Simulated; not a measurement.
# Ionisation of Nb: one atom, several choices of exchange strength α

Aim: the ionisation energy of Nb ([Kr] 4d4 5s1) to Nb⁺ ([Kr] 4d4) for each choice of exchange strength α, and which comes nearest the tabulated value.

Program: a radial shooting solver on a logarithmic mesh, Libxc functionals. Level of theory: scalar-relativistic Kohn-Sham, spin-polarised, spherical densities, finite nucleus; open shells are filled with parallel spins first. These are calculated values, not measurements, unless marked.

### 1 What is computed

- element: niobium (Z = 41)
- charge: 0
- electrons: 41
- configuration: [Kr] 4d4 5s1
- ion: Nb⁺, [Kr] 4d4
- choices: α = 0.667; α = 0.784; α = 0.84; α = 0.908; α = 0.926; α = 0.929; α = 0.967; α = 1.008

Outer shells as boxes (Hund's rule):

Nb
```
[Kr] core
4d [↑ ][↑ ][↑ ][↑ ][  ]
5s [↑ ]
```

Nb⁺
```
[Kr] core
4d [↑ ][↑ ][↑ ][↑ ][  ]
```

### 2 α = 0.667: Nb

Input:

```text
Z 41
configuration [Kr] 4d4 5s1
relativity scalar-relativistic
functional xalpha 0.667
spin polarised
nucleus finite rms 4.324 fm
c 137.035999084
```

### 3 α = 0.667: Nb⁺

Changes since step 2:

```diff
@@ -1,3 +1,3 @@
 Z 41
-configuration [Kr] 4d4 5s1
+configuration [Kr] 4d4
 relativity scalar-relativistic
```

### 4 α = 0.784: Nb

Input:

```text
Z 41
configuration [Kr] 4d4 5s1
relativity scalar-relativistic
functional xalpha 0.784
spin polarised
nucleus finite rms 4.324 fm
c 137.035999084
```

### 5 α = 0.784: Nb⁺

Changes since step 4:

```diff
@@ -1,3 +1,3 @@
 Z 41
-configuration [Kr] 4d4 5s1
+configuration [Kr] 4d4
 relativity scalar-relativistic
```

### 6 α = 0.84: Nb

Input:

```text
Z 41
configuration [Kr] 4d4 5s1
relativity scalar-relativistic
functional xalpha 0.84
spin polarised
nucleus finite rms 4.324 fm
c 137.035999084
```

### 7 α = 0.84: Nb⁺

Changes since step 6:

```diff
@@ -1,3 +1,3 @@
 Z 41
-configuration [Kr] 4d4 5s1
+configuration [Kr] 4d4
 relativity scalar-relativistic
```

### 8 α = 0.908: Nb

Input:

```text
Z 41
configuration [Kr] 4d4 5s1
relativity scalar-relativistic
functional xalpha 0.908
spin polarised
nucleus finite rms 4.324 fm
c 137.035999084
```

### 9 α = 0.908: Nb⁺

Changes since step 8:

```diff
@@ -1,3 +1,3 @@
 Z 41
-configuration [Kr] 4d4 5s1
+configuration [Kr] 4d4
 relativity scalar-relativistic
```

### 10 α = 0.926: Nb

Input:

```text
Z 41
configuration [Kr] 4d4 5s1
relativity scalar-relativistic
functional xalpha 0.926
spin polarised
nucleus finite rms 4.324 fm
c 137.035999084
```

### 11 α = 0.926: Nb⁺

Changes since step 10:

```diff
@@ -1,3 +1,3 @@
 Z 41
-configuration [Kr] 4d4 5s1
+configuration [Kr] 4d4
 relativity scalar-relativistic
```

### 12 α = 0.929: Nb

Input:

```text
Z 41
configuration [Kr] 4d4 5s1
relativity scalar-relativistic
functional xalpha 0.929
spin polarised
nucleus finite rms 4.324 fm
c 137.035999084
```

### 13 α = 0.929: Nb⁺

Changes since step 12:

```diff
@@ -1,3 +1,3 @@
 Z 41
-configuration [Kr] 4d4 5s1
+configuration [Kr] 4d4
 relativity scalar-relativistic
```

### 14 α = 0.967: Nb

Input:

```text
Z 41
configuration [Kr] 4d4 5s1
relativity scalar-relativistic
functional xalpha 0.967
spin polarised
nucleus finite rms 4.324 fm
c 137.035999084
```

### 15 α = 0.967: Nb⁺

Changes since step 14:

```diff
@@ -1,3 +1,3 @@
 Z 41
-configuration [Kr] 4d4 5s1
+configuration [Kr] 4d4
 relativity scalar-relativistic
```

### 16 α = 1.008: Nb

Input:

```text
Z 41
configuration [Kr] 4d4 5s1
relativity scalar-relativistic
functional xalpha 1.008
spin polarised
nucleus finite rms 4.324 fm
c 137.035999084
```

### 17 α = 1.008: Nb⁺

Changes since step 16:

```diff
@@ -1,3 +1,3 @@
 Z 41
-configuration [Kr] 4d4 5s1
+configuration [Kr] 4d4
 relativity scalar-relativistic
```

**Question.** What will these runs give? Wanted: for each run, exchange strength α; E(Nb); Δ-SCF; −ε(HOMO); <r> HOMO; error.

The runs gave:

```
exchange strength α  E(Nb) (hartree)  Δ-SCF (eV)  −ε(HOMO) (eV)  <r> HOMO (bohr)  error (eV)
          α = 0.667      -3811.92970       6.956          3.152            2.242       +0.20
          α = 0.784      -3831.46860       7.646          4.301            2.126       +0.89
           α = 0.84      -3840.85587       7.987          4.904            2.076       +1.23
          α = 0.908      -3852.28539       8.411          5.647            3.390       +1.65
          α = 0.926      -3855.31648       8.525          5.759            3.374       +1.77
          α = 0.929      -3855.82189       8.544          5.778            3.371       +1.79
          α = 0.967      -3862.22942       8.787          6.018            3.336       +2.03
          α = 1.008      -3869.15455       9.053          6.283            3.299       +2.29
```

The NIST Atomic Spectra Database lists 6.759 eV (measured). Nearest is α = 0.667 (+0.20 eV off), farthest α = 1.008 (+2.29 eV). The ionisation energies span 2.10 eV, the total energies of Nb 1557 eV: most of the change in the total cancels in the difference. α = 2/3 is LDA exchange; there is no correlation term. The central value is not crossed in this range. Open shells are spherical and high-spin; term and fine-structure splittings are not resolved. The highest level changes shell from one choice to another, so −ε(HOMO) and Δ-SCF need not concern the same electron.

**Sources of the measured values.**

From NIST Atomic Spectra Database: ionisation energy of Nb 6.75885 eV.

Run times: 16 timed runs behind this took 0.15 to 0.16 s of wall time each (median 0.16 s), on one thread (processor not recorded).
